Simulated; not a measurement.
# HfOF2: a trial structure relaxed, part 2 of 3

The task: take a trial cell of HfOF2 to zero force and stress.

DFT PBE, scalar-relativistic, plane waves, PAW.

## Step 3: Coarse relaxation

input.yaml

```yaml
crystal:
  lattice:
    - [2.76460466, 0.0, 0.0]
    - [-1.38230233, 2.39421786, 0.0]
    - [0.0, 0.0, 7.36261066]
  atoms:
    - { symbol: Hf, position: [0.0, 0.0, 0.5] }
    - { symbol: O, position: [0.66666667, 0.33333333, 0.0] }
    - { symbol: F, position: [0.66666667, 0.33333333, 0.67589176] }
    - { symbol: F, position: [0.66666667, 0.33333333, 0.32410824] }
basis:
  ecutwfc: 420
kpoints:
  mp_grid: { grid: [6, 6, 4] }
hamiltonian:
  xc: pbe
scf:
  occupations: { method: gaussian, width: 0.1 }
  lower_state_search: "off"
output:
  forces: true
  stress: true
  eigenvalues: true
relax:
  adjacent_minimum: "off"
  f_tol: 0.04
  max_steps: 70
  cell: { stress_tol: 0.4 }
```

Command:

```
> dft run input.yaml --threads 1 --pin off --max-ram 2560MiB --backend cpu --events-out ev --progress --plain --runs-dir out
```

The program printed:

```text
Warning: RAYON_NUM_THREADS=1 ignored (pool sized by the plan → 1); use --threads N
Engine: dft, x86_64-unknown-linux-gnu
Pseudopotentials: kind: paw
Pseudopotential: Hf, paw, valence charge 26, recommended cutoff 420 eV (normal), Hf.paw
Pseudopotential: O, paw, valence charge 6, recommended cutoff 420 eV (normal), O.paw
Pseudopotential: F, paw, valence charge 7, recommended cutoff 420 eV (normal), F.paw
Functional definition: PBE
  parameter kappa = 0.804
  parameter beta = 0.06672455060314922
  exchange = pbe_x(kappa = kappa, mu = beta*pi^2/3)
  correlation = pbe_c(beta = beta)
Crystal: 4 atoms, lattice volume = 48.734 Å³
Basis set: ecut = 420 eV, 973 PW (Γ), exchange–correlation on 40×40×100 points (8 copies of the dense FFT grid, shifted against one another)
Bands: 28, of which v1, the nominal top of the filled ones, is band 23 counted from 1 (22 counted from 0)
Symmetry: 12 space group operations
Space group: P-6m2 (ITA 187), of the structure as read, at distance tolerance 3.7e-5 Å
k-points: 21 of 144 (time reversal used)
Non-local potential: Hf, projectors of the file, l = 0: 3, l = 1: 2, l = 2: 2, l = 3: 3
Non-local potential: O, projectors of the file, l = 0: 2, l = 1: 2, l = 2: 1
Non-local potential: F, projectors of the file, l = 0: 2, l = 1: 2, l = 2: 1
PAW form: soft (Blöchl's): semilocal exchange-correlation on the pseudo side does not see the compensation charge
PAW one-centre angular grid: Hf, 590 points (default); XC on 64 Gauss nodes
PAW one-centre angular grid: O, 110 points (default); XC on 64 Gauss nodes
PAW one-centre angular grid: F, 110 points (default); XC on 64 Gauss nodes
Initial density: superposition of atomic densities (neutral atoms: chi_scale 0, normalization atom), corrected by the library's trained network
Initial wavefunctions: pseudopotential atomic-orbital guess
Functional: x = pbe(κ = 0.804, μ = 0.2195149727645171), c = pbe(β = 0.06672455060314922)
SCF iter   1: F=—  HF=-17900.704799 eV  |F-HF|=—  |Δ(HF+E_count)|=         —  Δρ=3.85e-2  dr2=4.24e-1  ethr=1.77e-3  ⟨swp⟩=5.9  Hψ=2321  notcnv=0
preconditioner: auto → LDOS  [metal: Δε(μ)=0.044 eV  Ē_g=17.784 eV  σ=0.100 eV  W_gap=0.24  n_scr=12 (ndim 8)  ℏωp=35.3 eV  f_vac=0.186  D(μ)=5.70/eV (n_scr^D=70)  β→1.0]
SCF iter   2: F=—  HF=-17900.683407 eV  |F-HF|=—  |Δ(HF+E_count)|=   2.14e-2  Δρ=5.50e-2  dr2=4.18e-1  ethr=9.22e-4  ⟨swp⟩=2.1  Hψ=1211  notcnv=0  defer=9
SCF iter   3: F=—  HF=-17900.621682 eV  |F-HF|=—  |Δ(HF+E_count)|=   6.17e-2  Δρ=1.17e-2  dr2=2.47e-2  ethr=9.09e-4  ⟨swp⟩=1.3  Hψ=596  notcnv=0  defer=9
SCF iter   4: F=—  HF=-17900.619973 eV  |F-HF|=—  |Δ(HF+E_count)|=   1.71e-3  Δρ=2.10e-3  dr2=1.58e-3  ethr=5.37e-5  ⟨swp⟩=2.2  Hψ=1042  notcnv=0  defer=9
SCF iter   5: F=—  HF=-17900.619744 eV  |F-HF|=—  |Δ(HF+E_count)|=   2.29e-4  Δρ=1.14e-3  dr2=6.03e-4  ethr=3.43e-6  ⟨swp⟩=2.1  Hψ=1054  notcnv=0  defer=9
SCF iter   6: F=—  HF=-17900.619504 eV  |F-HF|=—  |Δ(HF+E_count)|=   2.40e-4  Δρ=3.42e-4  dr2=6.84e-5  ethr=1.31e-6  ⟨swp⟩=2.0  Hψ=1012  notcnv=0  defer=9
SCF iter   7: F=—  HF=-17900.619873 eV  |F-HF|=—  |Δ(HF+E_count)|=   3.69e-4  Δρ=1.13e-4  dr2=5.56e-6  ethr=1.49e-7  ⟨swp⟩=2.4  Hψ=787  notcnv=0  defer=9
SCF iter   8: F=—  HF=-17900.619874 eV  |F-HF|=—  |Δ(HF+E_count)|=   1.01e-6  Δρ=2.69e-5  dr2=1.25e-7  ethr=1.21e-8  ⟨swp⟩=2.3  Hψ=989  notcnv=0  defer=9
SCF iter   9: F=-17900.619874 eV  HF=-17900.619874 eV  |F-HF|=2.01e-8  |Δ(HF+E_count)|=   1.96e-7  Δρ=8.35e-6  dr2=3.92e-8  ethr=2.17e-10  ⟨swp⟩=7.4  Hψ=2517  notcnv=0
SCF 1 converged in 9 iterations: F = -17900.619874 eV  dr2 = 3.92e-8
relax step   1: F+E_penalty+E_count = -17900.61987393 eV  Δ(F+E_penalty+E_count) = +0.000e0 eV  max|allowed force component| = 2.968e0 eV/Å  Δτ_max = 0.0000 Å  P = +37.746 GPa  Ω = 48.734 Å³  (9 SCF iters, dr2 threshold 1.00e-7 eV, accepted)
Crystal: 4 atoms, lattice volume = 55.267 Å³
Basis set: ecut = 420 eV, 1069 PW (Γ), exchange–correlation on 40×40×100 points (8 copies of the dense FFT grid, shifted against one another)
Initial density: handed on by an earlier stage of this run
Initial wavefunctions: those handed on with the density
SCF iter   1: F=—  HF=-17904.638143 eV  |F-HF|=—  |Δ(HF+E_count)|=         —  Δρ=1.77e-1  dr2=6.60e1  ethr=3.10e-3  ⟨swp⟩=7.0  Hψ=2680  notcnv=0
preconditioner: auto → Resta (q_TF=auto, 2.646 Å⁻¹)  ε∞=4.7  [insulator: Δε(μ)=0.911 eV  Ē_g=17.237 eV  σ=0.100 eV  W_gap=1.00  n_scr=24 (ndim 8)  ℏωp=33.1 eV  f_vac=0.224  D(μ)=0.00/eV (n_scr^D=0)  ε∞_Penn≈4.7]
SCF iter   2: F=—  HF=-17923.934941 eV  |F-HF|=—  |Δ(HF+E_count)|=    1.93e1  Δρ=4.32e-1  dr2=3.57e2  ethr=3.10e-3  ⟨swp⟩=3.8  Hψ=1435  notcnv=0  defer=19  recentre
preconditioner: auto → LDOS  [metal: Δε(μ)=0.029 eV  Ē_g=19.271 eV  σ=0.100 eV  W_gap=0.16  n_scr=24 (ndim 8)  ℏωp=33.1 eV  f_vac=0.258  D(μ)=5.32/eV (n_scr^D=64)  β→1.0]
SCF iter   3: F=—  HF=-17901.766423 eV  |F-HF|=—  |Δ(HF+E_count)|=    2.22e1  Δρ=4.75e-2  dr2=1.05e0  ethr=3.10e-3  ⟨swp⟩=3.1  Hψ=1285  notcnv=0  defer=14
SCF iter   4: F=—  HF=-17901.666032 eV  |F-HF|=—  |Δ(HF+E_count)|=   1.00e-1  Δρ=2.78e-2  dr2=6.03e-1  ethr=2.29e-3  ⟨swp⟩=2.5  Hψ=862  notcnv=0  defer=6
SCF iter   5: F=—  HF=-17901.593176 eV  |F-HF|=—  |Δ(HF+E_count)|=   7.29e-2  Δρ=1.38e-2  dr2=1.55e-1  ethr=1.31e-3  ⟨swp⟩=2.0  Hψ=907  notcnv=0  defer=6
SCF iter   6: F=—  HF=-17901.586836 eV  |F-HF|=—  |Δ(HF+E_count)|=   6.34e-3  Δρ=7.35e-3  dr2=4.64e-2  ethr=3.36e-4  ⟨swp⟩=1.9  Hψ=626  notcnv=0  defer=6
SCF iter   7: F=—  HF=-17901.584923 eV  |F-HF|=—  |Δ(HF+E_count)|=   1.91e-3  Δρ=4.87e-3  dr2=1.97e-2  ethr=1.01e-4  ⟨swp⟩=1.5  Hψ=817  notcnv=0  defer=5
SCF iter   8: F=—  HF=-17901.583427 eV  |F-HF|=—  |Δ(HF+E_count)|=   1.50e-3  Δρ=2.70e-3  dr2=2.00e-3  ethr=4.28e-5  ⟨swp⟩=1.6  Hψ=655  notcnv=0  defer=5
SCF iter   9: F=—  HF=-17901.583320 eV  |F-HF|=—  |Δ(HF+E_count)|=   1.07e-4  Δρ=1.11e-3  dr2=1.86e-3  ethr=4.35e-6  ⟨swp⟩=1.0  Hψ=580  notcnv=0  defer=5
SCF iter  10: F=—  HF=-17901.583239 eV  |F-HF|=—  |Δ(HF+E_count)|=   8.11e-5  Δρ=1.68e-4  dr2=6.37e-6  ethr=4.05e-6  ⟨swp⟩=1.0  Hψ=580  notcnv=0  defer=5
SCF iter  11: F=—  HF=-17901.583672 eV  |F-HF|=—  |Δ(HF+E_count)|=   4.34e-4  Δρ=1.12e-4  dr2=7.04e-6  ethr=1.39e-8  ⟨swp⟩=2.0  Hψ=1057  notcnv=0  defer=5
SCF iter  12: F=—  HF=-17901.583672 eV  |F-HF|=—  |Δ(HF+E_count)|=   3.54e-7  Δρ=3.28e-5  dr2=9.15e-7  ethr=1.39e-8  ⟨swp⟩=1.0  Hψ=580  notcnv=0  defer=5
SCF iter  13: F=-17901.583672 eV  HF=-17901.583672 eV  |F-HF|=8.58e-9  |Δ(HF+E_count)|=   2.67e-8  Δρ=4.38e-6  dr2=9.66e-9  ethr=8.70e-10  ⟨swp⟩=5.9  Hψ=2280  notcnv=0
SCF 2 converged in 13 iterations: F = -17901.583672 eV  dr2 = 9.66e-9
relax step   2: F+E_penalty+E_count = -17901.58367175 eV  Δ(F+E_penalty+E_count) = -9.638e-1 eV  max|allowed force component| = 6.833e-1 eV/Å  Δτ_max = 0.0154 Å  P = +10.473 GPa  Ω = 55.267 Å³  energy of the carried Pulay correction = -2.955e-2 eV  (13 SCF iters, dr2 threshold 4.00e-7 eV, accepted)
Crystal: 4 atoms, lattice volume = 59.071 Å³
Basis set: ecut = 420 eV, 1143 PW (Γ), exchange–correlation on 40×40×100 points (8 copies of the dense FFT grid, shifted against one another)
SCF iter   1: F=—  HF=-17903.034634 eV  |F-HF|=—  |Δ(HF+E_count)|=         —  Δρ=1.63e-1  dr2=5.93e1  ethr=3.10e-3  ⟨swp⟩=6.3  Hψ=2182  notcnv=0
preconditioner: auto → LDOS  [metal: Δε(μ)=0.088 eV  Ē_g=16.822 eV  σ=0.100 eV  W_gap=0.45  n_scr=24 (ndim 8)  ℏωp=32.0 eV  f_vac=0.240  D(μ)=0.99/eV (n_scr^D=4)  β→1.0]
SCF iter   2: F=—  HF=-17906.679893 eV  |F-HF|=—  |Δ(HF+E_count)|=    3.65e0  Δρ=2.65e-1  dr2=1.53e2  ethr=3.10e-3  ⟨swp⟩=3.5  Hψ=1421  notcnv=0  defer=6  recentre
SCF iter   3: F=—  HF=-17901.808835 eV  |F-HF|=—  |Δ(HF+E_count)|=    4.87e0  Δρ=5.74e-2  dr2=1.19e0  ethr=3.10e-3  ⟨swp⟩=3.0  Hψ=1254  notcnv=0  defer=3
SCF iter   4: F=—  HF=-17901.779798 eV  |F-HF|=—  |Δ(HF+E_count)|=   2.90e-2  Δρ=2.93e-2  dr2=1.44e0  ethr=2.59e-3  ⟨swp⟩=1.1  Hψ=759  notcnv=0
SCF iter   5: F=—  HF=-17901.746775 eV  |F-HF|=—  |Δ(HF+E_count)|=   3.30e-2  Δρ=2.17e-2  dr2=7.78e-1  ethr=2.59e-3  ⟨swp⟩=1.0  Hψ=705  notcnv=0
SCF iter   6: F=—  HF=-17901.698935 eV  |F-HF|=—  |Δ(HF+E_count)|=   4.78e-2  Δρ=9.39e-3  dr2=1.56e-1  ethr=1.69e-3  ⟨swp⟩=1.0  Hψ=582  notcnv=0
SCF iter   7: F=—  HF=-17901.712925 eV  |F-HF|=—  |Δ(HF+E_count)|=   1.40e-2  Δρ=2.33e-2  dr2=1.10e0  ethr=3.39e-4  ⟨swp⟩=1.2  Hψ=740  notcnv=0  defer=3  recentre
SCF iter   8: F=—  HF=-17901.691295 eV  |F-HF|=—  |Δ(HF+E_count)|=   2.16e-2  Δρ=4.15e-3  dr2=1.39e-2  ethr=3.39e-4  ⟨swp⟩=1.2  Hψ=623  notcnv=0  defer=1
SCF iter   9: F=—  HF=-17901.690147 eV  |F-HF|=—  |Δ(HF+E_count)|=   1.15e-3  Δρ=2.43e-3  dr2=1.05e-2  ethr=3.03e-5  ⟨swp⟩=2.0  Hψ=809  notcnv=0  defer=1
SCF iter  10: F=—  HF=-17901.690819 eV  |F-HF|=—  |Δ(HF+E_count)|=   6.72e-4  Δρ=4.99e-3  dr2=4.37e-2  ethr=2.28e-5  ⟨swp⟩=1.0  Hψ=667  notcnv=0  defer=1  recentre
SCF iter  11: F=—  HF=-17901.689676 eV  |F-HF|=—  |Δ(HF+E_count)|=   1.14e-3  Δρ=1.02e-3  dr2=2.23e-3  ethr=2.28e-5  ⟨swp⟩=1.0  Hψ=596  notcnv=0  defer=1
SCF iter  12: F=—  HF=-17901.689599 eV  |F-HF|=—  |Δ(HF+E_count)|=   7.70e-5  Δρ=2.05e-4  dr2=9.09e-5  ethr=4.86e-6  ⟨swp⟩=1.0  Hψ=587  notcnv=0  defer=1
SCF iter  13: F=—  HF=-17901.690017 eV  |F-HF|=—  |Δ(HF+E_count)|=   4.18e-4  Δρ=1.61e-4  dr2=4.78e-5  ethr=1.98e-7  ⟨swp⟩=2.0  Hψ=917  notcnv=0  defer=1
SCF iter  14: F=—  HF=-17901.690016 eV  |F-HF|=—  |Δ(HF+E_count)|=   1.43e-6  Δρ=7.09e-5  dr2=8.89e-6  ethr=1.04e-7  ⟨swp⟩=1.0  Hψ=587  notcnv=0  defer=1
SCF iter  15: F=—  HF=-17901.690015 eV  |F-HF|=—  |Δ(HF+E_count)|=   6.00e-7  Δρ=8.59e-6  dr2=1.76e-8  ethr=8.70e-10  ⟨swp⟩=4.1  Hψ=2488  notcnv=0
SCF iter  16: F=-17901.690015 eV  HF=-17901.690015 eV  |F-HF|=1.20e-7  |Δ(HF+E_count)|=   1.07e-7  Δρ=4.02e-6  dr2=7.01e-9  ethr=3.82e-11  ⟨swp⟩=4.0  Hψ=1905  notcnv=0
SCF 3 converged in 16 iterations: F = -17901.690015 eV  dr2 = 7.01e-9
relax step   3: F+E_penalty+E_count = -17901.69001514 eV  Δ(F+E_penalty+E_count) = -1.063e-1 eV  max|allowed force component| = 1.872e-1 eV/Å  Δτ_max = 0.0205 Å  P = +1.599 GPa  Ω = 59.071 Å³  energy of the carried Pulay correction = -4.511e-2 eV  (16 SCF iters, dr2 threshold 4.00e-7 eV, accepted)
[... from here on, the SCF cycles and remarks between the steps are left out ...]
relax step   4: F+E_penalty+E_count = -17901.69168399 eV  Δ(F+E_penalty+E_count) = -1.669e-3 eV  max|allowed force component| = 3.078e-2 eV/Å  Δτ_max = 0.0031 Å  P = +0.112 GPa  Ω = 59.613 Å³  energy of the carried Pulay correction = -4.724e-2 eV  (8 SCF iters, dr2 threshold 4.00e-7 eV, accepted)
relax step   5: F+E_penalty+E_count = -17901.85469527 eV  Δ(F+E_penalty+E_count) = -1.630e-1 eV  max|allowed force component| = 4.806e-2 eV/Å  Δτ_max = 0.0000 Å  P = +4.200 GPa  Ω = 59.613 Å³  stress off target by 4.23e0 GPa  SCF on the basis re-selected at this cell (its energy is not comparable with the rows above)  (9 SCF iters)
relax step   6: F+E_penalty+E_count = -17901.88557394 eV  Δ(F+E_penalty+E_count) = -3.088e-2 eV  max|allowed force component| = 1.965e-2 eV/Å  Δτ_max = 0.0259 Å  P = +1.468 GPa  Ω = 62.119 Å³  energy of the carried Pulay correction = -1.225e-2 eV  (14 SCF iters, dr2 threshold 4.00e-7 eV, accepted)
relax step   7: F+E_penalty+E_count = -17901.88508163 eV  Δ(F+E_penalty+E_count) = +4.923e-4 eV  max|allowed force component| = 1.703e-2 eV/Å  Δτ_max = 0.0245 Å  P = +0.076 GPa  Ω = 64.011 Å³  energy of the carried Pulay correction = -2.468e-2 eV  (14 SCF iters, dr2 threshold 4.00e-7 eV, accepted)
relax step   8: F+E_penalty+E_count = -17901.88291181 eV  Δ(F+E_penalty+E_count) = +2.170e-3 eV  max|allowed force component| = 3.075e-3 eV/Å  Δτ_max = 0.0083 Å  P = -0.056 GPa  Ω = 64.468 Å³  energy of the carried Pulay correction = -2.823e-2 eV  (8 SCF iters, dr2 threshold 4.00e-7 eV, accepted)
relax step   9: F+E_penalty+E_count = -17901.91492148 eV  Δ(F+E_penalty+E_count) = -3.201e-2 eV  max|allowed force component| = 5.239e-3 eV/Å  Δτ_max = 0.0000 Å  P = +0.165 GPa  Ω = 64.468 Å³  stress off target by 6.67e-1 GPa  SCF on the basis re-selected at this cell (its energy is not comparable with the rows above)  (8 SCF iters)
relax step  10: F+E_penalty+E_count = -17901.91440488 eV  Δ(F+E_penalty+E_count) = +5.166e-4 eV  max|allowed force component| = 7.885e-3 eV/Å  Δτ_max = 0.0102 Å  P = +0.010 GPa  Ω = 65.081 Å³  energy of the carried Pulay correction = -2.591e-3 eV  (8 SCF iters, dr2 threshold 4.00e-7 eV, accepted)
iter 1 solved again at ethr=4.77e-7 eV; its pass at ethr=3.10e-3 eV (dr2=2.19e-4 eV) is discarded
SCF iter   1: F=—  HF=-17901.916933 eV  |F-HF|=—  |Δ(HF+E_count)|=         —  Δρ=1.41e-4  dr2=1.69e-6  ethr=4.77e-7  ⟨swp⟩=3.1  Hψ=3621  notcnv=0
preconditioner: auto → LDOS  [metal: Δε(μ)=0.017 eV  Ē_g=16.451 eV  σ=0.100 eV  W_gap=0.09  n_scr=24 (ndim 8)  ℏωp=30.5 eV  f_vac=0.274  D(μ)=8.40/eV (n_scr^D=126)  β→1.0]
SCF iter   2: F=—  HF=-17901.917114 eV  |F-HF|=—  |Δ(HF+E_count)|=   1.81e-4  Δρ=1.28e-4  dr2=6.10e-6  ethr=3.67e-9  ⟨swp⟩=2.6  Hψ=1158  notcnv=0
SCF iter   3: F=—  HF=-17901.917114 eV  |F-HF|=—  |Δ(HF+E_count)|=   6.33e-7  Δρ=7.68e-5  dr2=2.41e-6  ethr=3.67e-9  ⟨swp⟩=2.0  Hψ=988  notcnv=0
SCF iter   4: F=—  HF=-17901.917113 eV  |F-HF|=—  |Δ(HF+E_count)|=   1.52e-7  Δρ=1.57e-5  dr2=2.85e-7  ethr=3.67e-9  ⟨swp⟩=1.0  Hψ=588  notcnv=0
SCF iter   5: F=—  HF=-17901.917113 eV  |F-HF|=—  |Δ(HF+E_count)|=   4.58e-9  Δρ=1.00e-5  dr2=5.72e-8  ethr=6.21e-10  ⟨swp⟩=1.9  Hψ=755  notcnv=0
SCF iter   6: F=—  HF=-17901.917113 eV  |F-HF|=—  |Δ(HF+E_count)|=  4.07e-10  Δρ=1.83e-6  dr2=5.47e-9  ethr=1.24e-10  ⟨swp⟩=1.0  Hψ=588  notcnv=0
SCF iter   7: F=-17901.917113 eV  HF=-17901.917113 eV  |F-HF|=1.06e-10  |Δ(HF+E_count)|=  5.86e-10  Δρ=4.88e-7  dr2=1.15e-10  ethr=5.57e-12  ⟨swp⟩=4.1  Hψ=2056  notcnv=0
SCF 11 converged in 7 iterations: F = -17901.917113 eV  dr2 = 1.15e-10
relax step  11: F+E_penalty+E_count = -17901.91711349 eV  Δ(F+E_penalty+E_count) = -2.709e-3 eV  max|allowed force component| = 8.746e-3 eV/Å  Δτ_max = 0.0000 Å  P = +0.036 GPa  Ω = 65.081 Å³  stress off target by 2.18e-1 GPa  SCF on the basis re-selected at this cell (its energy is not comparable with the rows above)  (7 SCF iters)
basis re-selected at this cell: Δ(F+E_penalty+E_count) = -2.709e-3 eV, ΔP = +0.026 GPa vs the last step (what re-selecting the basis moved, of the pressure what is left beyond the Pulay correction that the steps carried, after the strain that the cell walked since its last selection, with what the two solves' SCF thresholds leave and, on support functions, any second-order correction that the steps lacked; it is no measure of the basis error at this ecutwfc). This SCF's stress stands 2.18e-1 GPa from its target on what of the cell is left free (relax.cell.stress_tol is 4.00e-1 GPa) and its largest allowed force component is 8.75e-3 eV/Å (relax.f_tol is 4.00e-2 eV/Å): within both
SCF converged after 7 iterations
Free energy (F): -17901.917113 eV
Harris-Foulkes:  -17901.917113 eV  (|F-HF|=1.06e-10)
Internal energy: -17901.875088 eV  (E = F + TS)
E sigma→0 (E₀):  -17901.896101 eV
Entropy (-TS):   -0.042026 eV (-10.506 meV/atom)
Fermi energy:    6.464048 eV
--- Per-component energies (eV) ---
  E_band       = -402.260645
  E_kinetic    = 1000.629180
  E_local      = -12840.912948  (includes V_loc(G=0)·N_el)
  E_nonlocal   = -1048.672529
  E_hartree    = 5891.722378
  E_xc         = -528.472404
  E_vxc        = -558.307762  (∫ρ·V_xc dr)
  E_paw        = -7482.851497  (= ΣΔE_a)
  E_vpaw       = 1261.551758  (= ΣTr[D̂ρ^β])
  E_aug_tail   = 0.006244  (compensation charges beyond the density's cutoff)
  E_ewald      = -2893.323512
  E_smearing   = -0.042026  (= −TS)
  E_closure    = 0.000000  (closes the sum)
  Σ components = -17901.917113   (vs F -17901.917113, Δ=0.00e0)
--- Forces (eV/Å), atoms counted from 1 ---
  atom   1  Hf     0.00000000     0.00000000     0.00000000
  atom   2  O      0.00000000     0.00000000    -0.00000000
  atom   3  F     -0.00000000     0.00000000    -0.00874590
  atom   4  F     -0.00000000     0.00000000     0.00874590
  max |Σ_I F_I| component: 1.48e-16 eV/Å
--- Stress (GPa, compression-positive) ---
       -0.054278       0.000000      -0.000000
        0.000000      -0.054278       0.000000
       -0.000000       0.000000       0.217870
  P = ⅓ Tr σ = 0.0364 GPa (0.364 kbar)
--- Band table (eV; the first three rows and the last of 21) ---
  k-point 0: bands = ["-55.9962", "-25.2335", "-24.1617", "-24.1617", "-19.0583", "-18.1636", "-9.0469", "-5.9027", "-5.9027", "-5.8867", "-5.8689", "-5.8409", "-5.8409", "-5.7241", "-1.7011", "-0.0413", "-0.0413", "0.2531", "0.2531", "0.5004", "5.9222", "5.9594", "6.9517", "6.9517", "8.7472", "8.9486", "8.9486", "11.3426"]
  k-point 1: bands = ["-55.9962", "-25.2336", "-24.1617", "-24.1617", "-19.0582", "-18.1638", "-9.0463", "-5.9027", "-5.9027", "-5.8866", "-5.8691", "-5.8409", "-5.8409", "-5.7241", "-1.7176", "-0.0413", "-0.0413", "0.2524", "0.2524", "0.5358", "5.5887", "6.2765", "6.9514", "6.9514", "8.7821", "8.9482", "8.9482", "11.3426"]
  k-point 2: bands = ["-55.9962", "-25.2336", "-24.1617", "-24.1617", "-19.0581", "-18.1640", "-9.0458", "-5.9027", "-5.9027", "-5.8864", "-5.8692", "-5.8409", "-5.8409", "-5.7241", "-1.7331", "-0.0413", "-0.0413", "0.2523", "0.2523", "0.5708", "5.4381", "6.4103", "6.9516", "6.9516", "8.8195", "8.9478", "8.9478", "11.3426"]
  k-point 20: bands = ["-55.9056", "-25.1933", "-24.8495", "-24.7405", "-18.6865", "-18.2116", "-8.5582", "-5.8860", "-5.8651", "-5.8499", "-5.8419", "-5.8390", "-5.8379", "-5.7617", "-1.4641", "-0.9111", "-0.5156", "-0.3582", "0.0094", "0.2930", "5.6944", "5.6947", "6.4665", "6.9275", "10.2447", "10.7686", "11.1811", "11.3254"]
--- Relaxed structure (8 steps of the walk, 8 accepted, 3 SCFs on fresh bases) ---
  F+E_penalty+E_count = -17901.91711349 eV   max|allowed force component| = 8.746e-3 eV/Å   (the final SCF, on the basis selected at the relaxed cell)
  cell:  # Å, volume = 65.0815 Å³
    - [3.0189336546003305, 3.1097303167395304e-33, 0.0]
    - [-1.5094668273001652, 2.614473237223682, 0.0]
    - [0.0, 0.0, 8.245549548205446]
  atoms:
    - { symbol: Hf, position: [-4.6259292830578304e-17, 9.251858400679508e-18, 0.5000000000000001] }
    - { symbol: O, position: [0.6666666666666667, 0.33333333333333337, 2.356125505048514e-19] }
    - { symbol: F, position: [0.6666666666666667, 0.33333333333333337, 0.6662505124367706] }
    - { symbol: F, position: [0.6666666666666667, 0.33333333333333337, 0.3337494875632294] }
```

Wall time 62 s (1 thread of Intel Xeon at 2.70GHz, shared host); peak memory 0.38 GiB.

The steps of the relaxation:

```csv
step,energy from step 1 (eV/cell),largest force component (eV/Å),pressure (GPa),volume (Å³)
1,0.0000,2.9678,37.75,48.73
2,-0.9638,0.6833,10.47,55.27
3,-1.0701,0.1872,1.60,59.07
4,-1.0718,0.0308,0.11,59.61
5,-1.2348,0.0481,4.20,59.61
6,-1.2657,0.0197,1.47,62.12
7,-1.2652,0.0170,0.08,64.01
8,-1.2630,0.0031,-0.06,64.47
9,-1.2950,0.0052,0.16,64.47
10,-1.2945,0.0079,0.01,65.08
11,-1.2972,0.0087,0.04,65.08
```

Step 1 is the start. Steps 5, 9, 11 each repeat the geometry before them on a plane-wave basis chosen anew, so the energy can jump there without any move. The walk judges its steps with a correction for the finite basis (Pulay term) that this column leaves out, so accepted steps can climb here and lower ones be refused.

|  | before | after | change |
| --- | --- | --- | --- |
| a (Å) | 2.765 | 3.019 | +9.2 % |
| b (Å) | 2.765 | 3.019 | +9.2 % |
| c (Å) | 7.363 | 8.246 | +12.0 % |
| volume (Å³/atom) | 12.18 | 16.27 | +33.5 % |
| shortest distance (Å) | 2.055 | 2.217 | +7.9 % |
| space group (0.01 Å) | P-6m2 | P-6m2 | same |

The end holds layers, chains or molecules that no bond joins, and this functional has no dispersion term, so the space between them comes out too large.

Forces and stress were held to the start's 12 operations: a distortion of lower symmetry was not tested.

(Continued in part 3 of 3.)
